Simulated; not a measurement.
# FeSe2: what a guessed cell relaxes into

Aim: relax a trial structure of FeSe2 and see where it ends.

Method: DFT PBE, scalar-relativistic, plane waves, PAW.

## (1) Starting point

It takes space group P4/mmm (No. 123, tetragonal). Conventional cell: a = 3.802 Å, b = 3.802 Å, c = 3.331 Å, α = 90.00°, β = 90.00°, γ = 90.00°. Fe (site symmetry 4/mmm) is surrounded by 8 Se at 2.53 Å. Se (site symmetry mmm) is surrounded by 4 Fe at 2.53 Å and 4 Se at 2.69 Å.

As a file:

```cif
data_structure
_symmetry_space_group_name_H-M 'P 1'
_symmetry_Int_Tables_number 1
_cell_length_a 3.8025
_cell_length_b 3.8025
_cell_length_c 3.3311
_cell_angle_alpha 90.000
_cell_angle_beta 90.000
_cell_angle_gamma 90.000
_cell_volume 48.16
loop_
_atom_site_label
_atom_site_type_symbol
_atom_site_fract_x
_atom_site_fract_y
_atom_site_fract_z
_atom_site_occupancy
Fe1 Fe 0.00000 0.00000 0.50000 1
Se1 Se 0.00000 0.50000 0.00000 1
Se2 Se 0.50000 0.00000 0.00000 1
```

The cell is invented: Fe between sheets of the Se type, stage 1 (P4/mmm, No. 123). Lengths come from tabulated atomic sizes and are only a guess.

## (2) Probe: one point on a coarse mesh

The input, input.yaml:

```yaml
crystal:
  lattice:
    - [3.80248369, 0.0, 0.0]
    - [0.0, 3.80248369, 0.0]
    - [0.0, 0.0, 3.33109064]
  atoms:
    - { symbol: Fe, position: [0.0, 0.0, 0.5], spin: 4.0 }
    - { symbol: Se, position: [0.0, 0.5, 0.0] }
    - { symbol: Se, position: [0.5, 0.0, 0.0] }
basis:
  ecutwfc: 420
kpoints:
  mp_grid: { grid: [4, 4, 6] }
hamiltonian:
  xc: pbe
scf:
  occupations: { method: gaussian, width: 0.1 }
  lower_state_search: "off"
output:
  forces: true
  stress: true
  eigenvalues: true
  populations: true
magnetization:
  spin_polarized: true
```

Command:

```console
$ dft run input.yaml --threads 1 --pin off --max-ram 2560MiB --backend cpu --events-out ev --progress --plain --runs-dir out
```

Log, cut to the lines that bear on the results:

```text
Warning: RAYON_NUM_THREADS=1 ignored (pool sized by the plan → 1); use --threads N
[...]
Pseudopotentials: kind: paw
Pseudopotential: Fe, paw, valence charge 16, recommended cutoff 420 eV (normal), Fe.paw
Pseudopotential: Se, paw, valence charge 16, recommended cutoff 420 eV (normal), Se.paw
Functional definition: PBE
[...]
Crystal: 3 atoms, lattice volume = 48.164 Å³
Basis set: ecut = 420 eV, 931 PW (Γ), exchange–correlation on 54×54×48 points (8 copies of the dense FFT grid, shifted against one another)
Bands: 32, of which v1, the nominal top of the filled ones, is band 24 counted from 1 (23 counted from 0)
Symmetry: 16 space group operations
Space group: P4/mmm (ITA 123), of the structure as read, at distance tolerance 3.6e-5 Å
Magnetic group: BNS 123.339 (UNI 999), of the structure as read, at distance tolerance 3.6e-5 Å
k-points: 24 of 96
[...]
Starting moments: Σ|m| = 4 μB on 1 of 3 sites
[...]
SCF iter   1: F=—  HF=-15421.860147 eV  |F-HF|=—  |Δ(HF+E_count)|=         —  Δρ=3.01e-1 (↑3.97e-2 ↓3.01e-1)  dr2=5.61e1  dr2_m=9.76e0  M=1.084 μB ∫|m|=1.180 μB  β_m=0.30  ethr=3.10e-3  ⟨swp⟩=5.4  Hψ=5698  notcnv=0  defer=1
[...]
spin=Collinear: Kerker preconditioning applied to the charge; magnetization (m = ρ↑ − ρ↓) channel mixes plain (no charge-response kernel on spin).
[...]
spin-set hold released at iteration 3 (the charge has settled, or the pull on large starting moments outlasts its swing): the magnetisation degrees of freedom join the quasi-Newton model from the next iteration; the mixer history was flushed
[...]
SCF iter  18: F=-15417.144917 eV  HF=-15417.144917 eV  |F-HF|=2.08e-9  |Δ(HF+E_count)|=   5.25e-8  Δρ=5.64e-6 (↑5.64e-6 ↓3.08e-6)  dr2=5.38e-9  dr2_m=7.56e-9  M=1.588 μB ∫|m|=1.854 μB  ethr=1.42e-10  ⟨swp⟩=3.7  Hψ=4260  notcnv=0
[...]
SCF converged after 18 iterations
Magnetization: 1.5880 μB (24.7940 up, 23.2060 down)
Absolute magnetization: 1.8516 μB (∫|ρ↑−ρ↓|, with the PAW one-centre terms)
Spin contamination: 0.0907 ħ² per cell (⟨S²⟩ above its minimum at these occupations)
Per-site moments (μB) at R_I (Å): [(1.6424539834798455, 1.0426350005020721), (-0.03950598108866825, 1.0426350005020721), (-0.03950598108866912, 1.0426350005020721)]
Free energy (F): -15417.144917 eV
[...]
E sigma→0 (E₀):  -15417.135530 eV
Entropy (-TS):   -0.018774 eV (-6.258 meV/atom)
Fermi energy:    14.931449 eV
[...]
--- Forces (eV/Å), atoms counted from 1 ---
  atom   1  Fe     0.00000000     0.00000000     0.00000000
  atom   2  Se     0.00000000    -0.00000000     0.00000000
  atom   3  Se    -0.00000000    -0.00000000     0.00000000
[...]
--- Stress (GPa, compression-positive) ---
       21.186460       0.000000       0.000000
        0.000000      21.186460       0.000000
        0.000000       0.000000       4.812606
  P = ⅓ Tr σ = 15.7285 GPa (157.285 kbar)
--- Band table (eV; the first three rows and the last of 48) ---
[...]
--- Löwdin populations: 3 sites ---
  site symbol       q [e]    m [muB]
     0     Fe     15.6110     1.6834
     1     Se     16.0498    -0.0448
     2     Se     16.0498    -0.0448
  spilling = 0.006030 (of n_electrons = 48.000000)
```

Wall time 7.2 s (1 thread of Arm Neoverse V2, shared host); peak memory 0.35 GiB.

By site:

```
atom  moment in the atom's sphere (μB)  Löwdin electrons
 Fe1                              1.64             15.61
 Se2                             -0.04             16.05
 Se3                             -0.04             16.05
```

The Löwdin counts miss 0.29 of the 48 electrons, which the atomic orbitals do not span, so they are no charges.

From the probe: pressure 15.7 GPa, largest force 0.00 eV/Å, gap on this mesh none (metal). A cheap, loose relaxation comes first.

## (3) A loose first relaxation

input.yaml: that of step 2 with these lines changed.

```diff
@@ -25 +25,6 @@
   spin_polarized: true
+relax:
+  adjacent_minimum: "off"
+  f_tol: 0.04
+  max_steps: 70
+  cell: { stress_tol: 0.4 }
```

Command:

```console
$ dft run input.yaml --threads 1 --pin off --max-ram 2560MiB --backend cpu --events-out ev --progress --plain --runs-dir out
```

Log:

```text
Warning: RAYON_NUM_THREADS=1 ignored (pool sized by the plan → 1); use --threads N
Engine: dft, aarch64-unknown-linux-gnu
[... 4 set-up lines as earlier in the session ...]
  parameter kappa = 0.804
  parameter beta = 0.06672455060314922
  exchange = pbe_x(kappa = kappa, mu = beta*pi^2/3)
  correlation = pbe_c(beta = beta)
Crystal: 3 atoms, lattice volume = 48.164 Å³
Basis set: ecut = 420 eV, 931 PW (Γ), exchange–correlation on 54×54×48 points (8 copies of the dense FFT grid, shifted against one another)
Bands: 32, of which v1, the nominal top of the filled ones, is band 24 counted from 1 (23 counted from 0)
[... 2 set-up lines as earlier in the session ...]
Magnetic group: BNS 123.339 (UNI 999), of the structure as read, at distance tolerance 3.6e-5 Å
k-points: 24 of 96
Non-local potential: Fe, projectors of the file, l = 0: 3, l = 1: 2, l = 2: 3, l = 3: 1
Non-local potential: Se, projectors of the file, l = 0: 2, l = 1: 2, l = 2: 3, l = 3: 1
PAW form: soft (Blöchl's): semilocal exchange-correlation on the pseudo side does not see the compensation charge
PAW one-centre angular grid: Fe, 590 points (default); XC on 64 Gauss nodes
PAW one-centre angular grid: Se, 590 points (default); XC on 64 Gauss nodes
Initial density: superposition of atomic densities (chi_scale 0.1, normalization cell, long waves kept (reshape's long-wave potential 0.00 eV rms))
Starting moments: Σ|m| = 4 μB on 1 of 3 sites
Initial wavefunctions: pseudopotential atomic-orbital guess
Functional: x = pbe(κ = 0.804, μ = 0.2195149727645171), c = pbe(β = 0.06672455060314922)
SCF iter   1: F=—  HF=-15421.860147 eV  |F-HF|=—  |Δ(HF+E_count)|=         —  Δρ=3.01e-1 (↑3.97e-2 ↓3.01e-1)  dr2=5.61e1  dr2_m=9.76e0  M=1.084 μB ∫|m|=1.180 μB  β_m=0.30  ethr=3.10e-3  ⟨swp⟩=5.4  Hψ=5698  notcnv=0  defer=1
preconditioner: auto → Kerker (q_TF=auto, 2.727 Å⁻¹)  [metal: Δε(μ)=0.016 eV  Ē_g=11.745 eV  σ=0.100 eV  W_gap=0.09  n_scr=18 (ndim 8)  ℏωp=23.9 eV  f_vac=0.016  D(μ)=2.95/eV (n_scr^D=30)]
spin=Collinear: Kerker preconditioning applied to the charge; magnetization (m = ρ↑ − ρ↓) channel mixes plain (no charge-response kernel on spin).
SCF iter   2: F=—  HF=-15418.300071 eV  |F-HF|=—  |Δ(HF+E_count)|=    3.56e0  Δρ=1.25e-1 (↑1.25e-1 ↓4.97e-2)  dr2=8.92e0  dr2_m=7.35e-1  M=3.167 μB ∫|m|=3.365 μB  β_m=0.30  ethr=3.10e-3  ⟨swp⟩=3.9  Hψ=3877  notcnv=0  defer=114
SCF iter   3: F=—  HF=-15417.011581 eV  |F-HF|=—  |Δ(HF+E_count)|=    1.29e0  Δρ=6.74e-2 (↑6.74e-2 ↓5.33e-2)  dr2=6.20e-1  dr2_m=1.46e0  M=2.649 μB ∫|m|=2.831 μB  β_m=0.30  ethr=3.10e-3  ⟨swp⟩=2.9  Hψ=3462  notcnv=0  defer=104
Mixer restart at iter 3: flushing history
spin-set hold released at iteration 3 (the charge has settled, or the pull on large starting moments outlasts its swing): the magnetisation degrees of freedom join the quasi-Newton model from the next iteration; the mixer history was flushed
SCF iter   4: F=—  HF=-15417.062509 eV  |F-HF|=—  |Δ(HF+E_count)|=   5.09e-2  Δρ=5.62e-2 (↑4.92e-2 ↓5.62e-2)  dr2=7.43e-1  dr2_m=1.14e0  M=2.416 μB ∫|m|=2.621 μB  β_m=0.65  ethr=1.29e-3  ⟨swp⟩=2.1  Hψ=2188  notcnv=0  defer=107
SCF iter   5: F=—  HF=-15417.329219 eV  |F-HF|=—  |Δ(HF+E_count)|=   2.67e-1  Δρ=4.34e-2 (↑4.34e-2 ↓3.23e-2)  dr2=2.03e0  dr2_m=1.54e-2  M=2.578 μB ∫|m|=2.765 μB  β_m=0.60  ethr=1.29e-3  ⟨swp⟩=2.9  Hψ=2204  notcnv=0  defer=107
SCF iter   6: F=—  HF=-15417.152953 eV  |F-HF|=—  |Δ(HF+E_count)|=   1.76e-1  Δρ=1.33e-2 (↑1.09e-2 ↓1.33e-2)  dr2=2.52e-1  dr2_m=2.53e-3  M=2.114 μB ∫|m|=2.318 μB  β_m=0.80  ethr=1.29e-3  ⟨swp⟩=2.6  Hψ=2922  notcnv=0  defer=113
SCF iter   7: F=—  HF=-15417.140913 eV  |F-HF|=—  |Δ(HF+E_count)|=   1.20e-2  Δρ=1.04e-2 (↑1.69e-3 ↓1.04e-2)  dr2=5.66e-2  dr2_m=1.14e-2  M=1.864 μB ∫|m|=2.086 μB  β_m=0.90  ethr=5.25e-4  ⟨swp⟩=2.0  Hψ=1755  notcnv=0  defer=113
SCF iter   8: F=—  HF=-15417.141260 eV  |F-HF|=—  |Δ(HF+E_count)|=   3.46e-4  Δρ=7.25e-3 (↑1.50e-3 ↓7.25e-3)  dr2=2.30e-2  dr2_m=7.19e-3  M=1.831 μB ∫|m|=2.066 μB  β_m=0.95  ethr=1.18e-4  ⟨swp⟩=1.6  Hψ=1796  notcnv=0  defer=111
SCF iter   9: F=—  HF=-15417.142176 eV  |F-HF|=—  |Δ(HF+E_count)|=   9.16e-4  Δρ=2.30e-3 (↑2.30e-3 ↓1.71e-3)  dr2=5.61e-4  dr2_m=1.65e-3  M=1.774 μB ∫|m|=2.031 μB  β_m=0.98  ethr=4.80e-5  ⟨swp⟩=1.3  Hψ=1595  notcnv=0  defer=111
SCF iter  10: F=—  HF=-15417.144439 eV  |F-HF|=—  |Δ(HF+E_count)|=   2.26e-3  Δρ=2.29e-3 (↑2.29e-3 ↓7.98e-4)  dr2=3.61e-3  dr2_m=5.30e-4  M=1.677 μB ∫|m|=1.953 μB  β_m=0.98  ethr=1.17e-6  ⟨swp⟩=2.3  Hψ=2606  notcnv=0  defer=111
SCF iter  11: F=—  HF=-15417.144875 eV  |F-HF|=—  |Δ(HF+E_count)|=   4.36e-4  Δρ=1.44e-3 (↑1.44e-3 ↓1.05e-3)  dr2=1.56e-3  dr2_m=1.92e-4  M=1.567 μB ∫|m|=1.834 μB  β_m=0.99  ethr=1.17e-6  ⟨swp⟩=2.3  Hψ=2679  notcnv=0  defer=111
SCF iter  12: F=—  HF=-15417.144964 eV  |F-HF|=—  |Δ(HF+E_count)|=   8.88e-5  Δρ=1.07e-3 (↑3.43e-4 ↓1.07e-3)  dr2=7.45e-4  dr2_m=7.15e-5  M=1.590 μB ∫|m|=1.855 μB  β_m=0.96  ethr=1.17e-6  ⟨swp⟩=2.0  Hψ=2423  notcnv=0  defer=111
SCF iter  13: F=—  HF=-15417.144888 eV  |F-HF|=—  |Δ(HF+E_count)|=   7.56e-5  Δρ=3.91e-4 (↑3.45e-4 ↓3.91e-4)  dr2=1.05e-5  dr2_m=5.48e-5  M=1.600 μB ∫|m|=1.867 μB  β_m=0.98  ethr=1.17e-6  ⟨swp⟩=1.5  Hψ=1473  notcnv=0  defer=111
SCF iter  14: F=—  HF=-15417.144896 eV  |F-HF|=—  |Δ(HF+E_count)|=   7.82e-6  Δρ=4.37e-4 (↑4.37e-4 ↓1.92e-4)  dr2=4.91e-5  dr2_m=3.51e-5  M=1.578 μB ∫|m|=1.842 μB  β_m=0.98  ethr=2.18e-8  ⟨swp⟩=2.9  Hψ=2694  notcnv=0  defer=111
SCF iter  15: F=—  HF=-15417.144917 eV  |F-HF|=—  |Δ(HF+E_count)|=   2.04e-5  Δρ=7.83e-5 (↑3.32e-5 ↓7.83e-5)  dr2=1.76e-6  dr2_m=1.19e-6  M=1.589 μB ∫|m|=1.855 μB  β_m=0.99  ethr=2.18e-8  ⟨swp⟩=2.3  Hψ=2616  notcnv=0  defer=111
SCF iter  16: F=—  HF=-15417.144917 eV  |F-HF|=—  |Δ(HF+E_count)|=   5.36e-7  Δρ=3.95e-5 (↑1.34e-5 ↓3.95e-5)  dr2=4.31e-7  dr2_m=2.75e-7  M=1.589 μB ∫|m|=1.854 μB  β_m=0.99  ethr=3.67e-9  ⟨swp⟩=2.1  Hψ=1783  notcnv=0  defer=111
SCF iter  17: F=—  HF=-15417.144917 eV  |F-HF|=—  |Δ(HF+E_count)|=   5.38e-8  Δρ=2.31e-5 (↑1.47e-5 ↓2.31e-5)  dr2=6.82e-8  dr2_m=1.49e-7  M=1.588 μB ∫|m|=1.853 μB  β_m=1.00  ethr=2.08e-10  ⟨swp⟩=8.4  Hψ=7502  notcnv=0
iter 18 did not close the SCF: its close was put off until two iterations running show no level that it waits for move by more than its bar (scf_convergence_deferred on its scf_iter line)
SCF iter  18: F=-15417.144917 eV  HF=-15417.144917 eV  |F-HF|=2.14e-9  |Δ(HF+E_count)|=   5.24e-8  Δρ=5.65e-6 (↑5.65e-6 ↓3.08e-6)  dr2=5.43e-9  dr2_m=7.57e-9  M=1.588 μB ∫|m|=1.854 μB  β_m=1.00  ethr=1.42e-10  ⟨swp⟩=3.7  Hψ=4249  notcnv=0
SCF iter  19: F=-15417.144917 eV  HF=-15417.144917 eV  |F-HF|=6.82e-10  |Δ(HF+E_count)|=   4.68e-9  Δρ=1.53e-6 (↑1.53e-6 ↓5.75e-7)  dr2=9.40e-10  dr2_m=3.41e-10  M=1.588 μB ∫|m|=1.854 μB  ethr=1.13e-11  ⟨swp⟩=1.9  Hψ=4228  notcnv=0
SCF 1 converged in 19 iterations: F = -15417.144917 eV  dr2 = 9.40e-10
relax step   1: F+E_penalty+E_count = -15417.14491725 eV  Δ(F+E_penalty+E_count) = +0.000e0 eV  max|allowed force component| = 3.386e-30 eV/Å  Δτ_max = 0.0000 Å  P = +15.729 GPa  Ω = 48.164 Å³  (19 SCF iters, dr2 threshold 1.00e-7 eV, accepted)
[... from here on, the SCF cycles and remarks between the steps are left out ...]
relax step   2: F+E_penalty+E_count = -15417.60088752 eV  Δ(F+E_penalty+E_count) = -4.560e-1 eV  max|allowed force component| = 1.972e-31 eV/Å  Δτ_max = 0.0000 Å  P = +7.957 GPa  Ω = 52.324 Å³  energy of the carried Pulay correction = -8.699e-4 eV  (13 SCF iters, dr2 threshold 3.00e-7 eV, accepted)
relax step   3: F+E_penalty+E_count = -15417.72903534 eV  Δ(F+E_penalty+E_count) = -1.281e-1 eV  max|allowed force component| = 6.036e-29 eV/Å  Δτ_max = 0.0000 Å  P = -0.769 GPa  Ω = 57.623 Å³  energy of the carried Pulay correction = -1.879e-3 eV  (12 SCF iters, dr2 threshold 3.00e-7 eV, accepted)
relax step   4: F+E_penalty+E_count = -15417.73255877 eV  Δ(F+E_penalty+E_count) = -3.523e-3 eV  max|allowed force component| = 2.104e-30 eV/Å  Δτ_max = 0.0000 Å  P = -0.072 GPa  Ω = 57.029 Å³  energy of the carried Pulay correction = -1.771e-3 eV  (8 SCF iters, dr2 threshold 3.00e-7 eV, accepted)
relax step   5: F+E_penalty+E_count = -15417.74095445 eV  Δ(F+E_penalty+E_count) = -8.396e-3 eV  max|allowed force component| = 5.916e-31 eV/Å  Δτ_max = 0.0000 Å  P = +0.264 GPa  Ω = 57.029 Å³  stress off target by 4.23e-1 GPa  SCF on the basis re-selected at this cell (its energy is not comparable with the rows above)  (9 SCF iters)
relax step   6: F+E_penalty+E_count = -15417.74133555 eV  Δ(F+E_penalty+E_count) = -3.811e-4 eV  max|allowed force component| = 4.068e-28 eV/Å  Δτ_max = 0.0000 Å  P = +0.043 GPa  Ω = 57.219 Å³  energy of the carried Pulay correction = -3.158e-5 eV  (7 SCF iters, dr2 threshold 3.00e-7 eV, accepted)
relax step   7: F+E_penalty+E_count = -15417.74136227 eV  Δ(F+E_penalty+E_count) = -2.672e-5 eV  max|allowed force component| = 4.069e-28 eV/Å  Δτ_max = 0.0000 Å  P = +0.042 GPa  Ω = 57.219 Å³  stress off target by 6.25e-2 GPa  SCF on the basis re-selected at this cell (its energy is not comparable with the rows above)  (7 SCF iters)
basis re-selected at this cell: Δ(F+E_penalty+E_count) = -2.672e-5 eV, ΔP = -0.001 GPa vs the last step (what re-selecting the basis moved, of the pressure what is left beyond the Pulay correction that the steps carried, after the strain that the cell walked since its last selection, with what the two solves' SCF thresholds leave and, on support functions, any second-order correction that the steps lacked; it is no measure of the basis error at this ecutwfc). This SCF's stress stands 6.25e-2 GPa from its target on what of the cell is left free (relax.cell.stress_tol is 4.00e-1 GPa) and its largest allowed force component is 4.07e-28 eV/Å (relax.f_tol is 4.00e-2 eV/Å): within both
SCF converged after 7 iterations
Magnetization: 2.6271 μB (25.3135 up, 22.6865 down)
Absolute magnetization: 2.9270 μB (∫|ρ↑−ρ↓|, with the PAW one-centre terms)
Spin contamination: 0.1884 ħ² per cell (⟨S²⟩ above its minimum at these occupations)
Per-site moments (μB) at R_I (Å): [(2.641982122276441, 1.0958615941342293), (-0.03152373115235065, 1.0958615941342293), (-0.03152373115234923, 1.0958615941342293)]
Free energy (F): -15417.741362 eV
Harris-Foulkes:  -15417.741362 eV  (|F-HF|=2.66e-10)
Internal energy: -15417.726087 eV  (E = F + TS)
E sigma→0 (E₀):  -15417.733725 eV
Entropy (-TS):   -0.015275 eV (-5.092 meV/atom)
Fermi energy:    11.681158 eV
--- Per-component energies (eV) ---
  E_band       = -1005.993213
  E_kinetic    = 582.441116
  E_local      = -7192.229992  (includes V_loc(G=0)·N_el)
  E_nonlocal   = -962.226519
  E_hartree    = 3390.503289
  E_xc         = -323.582582
  E_vxc        = -344.563303  (∫ρ·V_xc dr)
  E_paw        = -5194.475368  (= ΣΔE_a)
  E_vpaw       = 129.578022  (= ΣTr[D̂ρ^β])
  E_aug_tail   = -0.000369  (compensation charges beyond the density's cutoff)
  E_ewald      = -5718.155661
  E_smearing   = -0.015275  (= −TS)
  E_closure    = -0.000000  (closes the sum)
  Σ components = -15417.741362   (vs F -15417.741362, Δ=0.00e0)
--- Forces (eV/Å), atoms counted from 1 ---
  atom   1  Fe     0.00000000    -0.00000000     0.00000000
  atom   2  Se    -0.00000000     0.00000000     0.00000000
  atom   3  Se    -0.00000000    -0.00000000     0.00000000
  max |Σ_I F_I| component: 5.74e-28 eV/Å
--- Stress (GPa, compression-positive) ---
        0.062489      -0.000000       0.000000
       -0.000000       0.062489       0.000000
        0.000000       0.000000      -0.000182
  P = ⅓ Tr σ = 0.0416 GPa (0.416 kbar)
--- Band table (eV; the first three rows and the last of 48) ---
  k-point 0 ↑: bands = ["-76.9374", "-43.0402", "-43.0402", "-42.9610", "-36.8182", "-36.8138", "-36.8055", "-36.7945", "-36.7609", "-36.7609", "-36.7400", "-36.7400", "-36.7352", "-36.7268", "-4.0091", "-0.4293", "6.3737", "6.3737", "8.4651", "8.9543", "8.9543", "9.1433", "9.5240", "9.8765", "12.2168", "12.2168", "12.6759", "13.0958", "16.3679", "19.3089", "19.3874", "22.3084"]
[... 3 lines left out ...]
--- Relaxed structure (5 steps of the walk, 5 accepted, 2 SCFs on fresh bases) ---
  F+E_penalty+E_count = -15417.74136227 eV   max|allowed force component| = 4.069e-28 eV/Å   (the final SCF, on the basis selected at the relaxed cell)
  cell:  # Å, volume = 57.2185 Å³
    - [4.163129746946607, -1.710880650504511e-33, 0.0]
    - [-1.710880650504511e-33, 4.163129746946607, 0.0]
    - [0.0, 0.0, 3.301389269972195]
  atoms:
    - { symbol: Fe, position: [-5.275964840242008e-37, -1.3189912100605023e-37, 0.5000000000000001] }
    - { symbol: Se, position: [2.1631455844992278e-35, 0.5, 0.0] }
    - { symbol: Se, position: [0.5, 1.0551929680484142e-36, 0.0] }
--- Löwdin populations: 3 sites ---
  site symbol       q [e]    m [muB]
     0     Fe     15.3572     2.6676
     1     Se     16.2124    -0.0167
     2     Se     16.2124    -0.0167
  spilling = 0.004541 (of n_electrons = 48.000000)
```

It took 36 s on 1 thread of Arm Neoverse V2, shared host; peak memory 0.37 GiB.

The steps of the relaxation:

```csv
step,E - E(step 1) (eV/cell),largest force component (eV/Å),pressure (GPa),volume (Å³)
1,0.0000,0.0000,15.73,48.16
2,-0.4560,0.0000,7.96,52.32
3,-0.5841,0.0000,-0.77,57.62
4,-0.5876,0.0000,-0.07,57.03
5,-0.5960,0.0000,0.26,57.03
6,-0.5964,0.0000,0.04,57.22
7,-0.5964,0.0000,0.04,57.22
```

Step 1 is the start. Steps 5, 7 each repeat the geometry before them on a plane-wave basis chosen anew, so the energy can jump there without any move.

|  | before | after | change |
| --- | --- | --- | --- |
| a (Å) | 3.802 | 4.163 | +9.5 % |
| b (Å) | 3.802 | 4.163 | +9.5 % |
| c (Å) | 3.331 | 3.301 | -0.9 % |
| volume (Å³/atom) | 16.05 | 19.07 | +18.8 % |
| shortest distance (Å) | 2.528 | 2.657 | +5.1 % |
| space group (0.01 Å) | P4/mmm | P4/mmm | same |

Forces and stress were held to the start's 16 operations: a distortion of lower symmetry was not tested.

By site:

```
atom  moment in the atom's sphere (μB)  Löwdin electrons
 Fe1                              2.64             15.36
 Se2                             -0.03             16.21
 Se3                             -0.03             16.21
```

The Löwdin counts miss 0.22 of the 48 electrons, which the atomic orbitals do not span, so they are no charges.

(Continued in part 2 of 2.)
